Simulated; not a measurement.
# TiSi (triplet): geometry optimisation

Where does this start of TiSi (triplet) end when it is relaxed?

Method: UKS PBE0/def2-TZVP; program: unnamed code, Gaussian basis.

### Step 1. Where the work starts

2 atoms, charge 0, spin multiplicity 3.

Atoms are counted from 1 here; the program's logs count them from 0.

Bond lengths: Ti1–Si2 2.560 Å.

The start is set by covalent radii. Sticks and bond lists go by distance. 

### Step 2. The run

in.yaml reads:

```yaml
crystal:
  periodic: [false, false, false]
  atoms:
    - {symbol: Ti, position_ang: [0.000000, 0.000000, 0.000000]}
    - {symbol: Si, position_ang: [0.000000, 0.000000, 2.560000]}
basis:
  gaussian: {orbitals: def2-TZVP}
magnetization: {spin_polarized: true, initial_magnetization: 2}
hamiltonian: {xc: pbe0}
relax: {f_tol: 0.004, max_steps: 80}
```

Command:

```bash
$ dft run in.yaml --threads 1 --pin off --events-out ev --progress --plain --max-ram 2176MiB
```

Standard output:

```text
Functional definition: PBE0
  name "PBE0"
  cite "Adamo & Barone, J. Chem. Phys. 110, 6158 (1999) doi:10.1063/1.478522"
  cite "Perdew, Burke & Ernzerhof, Phys. Rev. Lett. 77, 3865 (1996) doi:10.1103/PhysRevLett.77.3865"
  parent pbe
  parameter a = 0.25
  parameter kappa = 0.804
  parameter beta = 0.06672455060314922
  exchange = (1 - a)*pbe_x(kappa = kappa, mu = beta*pi^2/3) + a*exact_x
  correlation = pbe_c(beta = beta)
734 factors; their error is unknown
mean field evaluation 1: about -30971.0891 eV, gradient 4.1e1 eV
mean field evaluation 2: about -30928.6597 eV, gradient 8.0e1 eV
mean field evaluation 4: about -30965.9309 eV, gradient 4.3e1 eV
mean field evaluation 8: about -30979.0847 eV, gradient 8.1e-1 eV
mean field evaluation 16: about -30979.2613 eV, gradient 2.8e-1 eV
mean field evaluation 32: about -30979.2673 eV, gradient 2.8e-3 eV
mean field evaluation 64: about -30951.9083 eV, gradient 7.8e1 eV
mean field evaluation 96: about -30979.2609 eV, gradient 7.0e-2 eV
mean field evaluation 128: about -30978.7617 eV, gradient 2.9e0 eV
mean field evaluation 160: about -30979.2847 eV, gradient 7.0e-4 eV
mean field evaluation 192: about -30978.5440 eV, gradient 2.5e-1 eV
mean field evaluation 224: about -30979.2609 eV, gradient 1.8e-2 eV
mean field evaluation 256: about -30979.2845 eV, gradient 4.6e-2 eV
mean field evaluation 288: about -30979.2798 eV, gradient 2.0e-1 eV
mean field evaluation 320: about -30978.7211 eV, gradient 5.0e0 eV
mean field evaluation 352: about -30978.9013 eV, gradient 8.5e-1 eV
mean field -30979.28473482 eV, -1138.4677154914 hartree, gradient 8.5e-6 eV, S^2 3.181462; 19 other end points of the search recorded, 0 dependent functions left out
the calculation of the forces begins
reference -30979.28476044 eV, -1138.4677164329 hartree; 19, 17 occupied and 63, 65 virtual orbitals, 734 factors
relax step   1: F+E_penalty+E_count = -30979.28473482 eV  Δ(F+E_penalty+E_count) = +0.000e0 eV  max|allowed force component| = 6.185e-1 eV/Å  Δτ_max = 0.0000 Å  (1394 SCF iters, accepted)
these checks for a lower state are left out or cut short: starts, cluster_reference, orbital_swaps, neighbouring_geometries, increment
734 factors; their error is unknown
mean field -30979.31701187 eV, -1138.4689016511 hartree, gradient 6.3e-6 eV, S^2 3.155787; 1 other end points of the search recorded, 0 dependent functions left out
the calculation of the forces begins
reference -30979.31703747 eV, -1138.4689025918 hartree; 19, 17 occupied and 63, 65 virtual orbitals, 734 factors
relax step   2: F+E_penalty+E_count = -30979.31701187 eV  Δ(F+E_penalty+E_count) = -3.228e-2 eV  max|allowed force component| = 5.914e-2 eV/Å  Δτ_max = 0.0452 Å  (160 SCF iters, accepted)
these checks for a lower state are left out or cut short: starts, cluster_reference, orbital_swaps, neighbouring_geometries, increment
734 factors; their error is unknown
mean field evaluation 384: about -30979.3172 eV, gradient 9.4e-6 eV
mean field -30979.31723322 eV, -1138.4689097853 hartree, gradient 9.5e-6 eV, S^2 3.153238; 1 other end points of the search recorded, 0 dependent functions left out
the calculation of the forces begins
reference -30979.31725881 eV, -1138.4689107260 hartree; 19, 17 occupied and 63, 65 virtual orbitals, 734 factors
relax step   3: F+E_penalty+E_count = -30979.31723322 eV  Δ(F+E_penalty+E_count) = -2.213e-4 eV  max|allowed force component| = 1.333e-2 eV/Å  Δτ_max = 0.0048 Å  (154 SCF iters, accepted)
these checks for a lower state are left out or cut short: starts, cluster_reference, orbital_swaps, neighbouring_geometries, increment
734 factors; their error is unknown
mean field -30979.31724473 eV, -1138.4689102084 hartree, gradient 2.8e-6 eV, S^2 3.153697; 1 other end points of the search recorded, 0 dependent functions left out
the calculation of the forces begins
reference -30979.31727033 eV, -1138.4689111491 hartree; 19, 17 occupied and 63, 65 virtual orbitals, 734 factors
relax step   4: F+E_penalty+E_count = -30979.31724473 eV  Δ(F+E_penalty+E_count) = -1.151e-5 eV  max|allowed force component| = 2.720e-5 eV/Å  Δτ_max = 0.0009 Å  (130 SCF iters, accepted)
734 factors; their error is unknown
mean field evaluation 416: about -30978.7503 eV, gradient 5.3e0 eV
mean field evaluation 448: about -30979.3092 eV, gradient 8.8e-6 eV
mean field evaluation 480: about -30955.1261 eV, gradient 5.3e1 eV
mean field evaluation 512: about -30959.3255 eV, gradient 5.0e1 eV
mean field evaluation 544: about -30979.3091 eV, gradient 9.5e-2 eV
mean field evaluation 576: about -30979.0694 eV, gradient 1.0e0 eV
mean field evaluation 608: about -30978.9837 eV, gradient 8.6e-1 eV
mean field -30979.31724473 eV, -1138.4689102084 hartree, gradient 2.8e-6 eV, S^2 3.153697; 15 other end points of the search recorded, 0 dependent functions left out
the calculation of the forces begins
reference -30979.31727033 eV, -1138.4689111491 hartree; 19, 17 occupied and 63, 65 virtual orbitals, 734 factors
Total energy: -30979.31727033 eV, -1138.4689111491 hartree
Atom 0 at     0.000000    -0.000000     0.049158 Å, force    -0.000000    -0.000000    -0.000027 eV/Å
Atom 1 at    -0.000000     0.000000     2.510842 Å, force    -0.000000     0.000000     0.000027 eV/Å
Dipole moment:    -0.000000     0.000000    -0.848975 e Å
```

Wall time 3 min (1 thread of Arm Neoverse V2, shared host); peak memory 0.25 GiB.

Step by step:

| step | energy from step 1 (eV) | largest force component (eV/Å) |
| --- | --- | --- |
| 1 | 0.0000 | 0.6185 |
| 2 | -0.0323 | 0.0591 |
| 3 | -0.0325 | 0.0133 |
| 4 | -0.0325 | 0.0000 |

The bond:

| bond | before (Å) | after (Å) | change (Å) |
| --- | --- | --- | --- |
| Ti1–Si2 | 2.560 | 2.462 | -0.098 |

Mulliken charges at the end point, from the report:

| atom | value (e) |
| --- | --- |
| Ti1 | 0.30 |
| Si2 | -0.30 |

At the end: Bond lengths: Ti1–Si2 2.462 Å.

### Step 3. Summary of results

| quantity | value |
| --- | --- |
| steps | 4 |
| energy gained | 0.033 eV |
| shift from the start (rms) | 0.049 Å |
| total energy | -30979.3173 eV |
| dipole moment | 4.08 D |
| ⟨S²⟩ | 3.154 |

**Reading.** The bonds of the start are those of the end. Ti1–Si2 went from 2.560 to 2.462 Å. The determinant is spin-contaminated (excess 1.15). No vibrations were run, so this is a stationary point, not a proven minimum, and this spin need not be the ground state's.
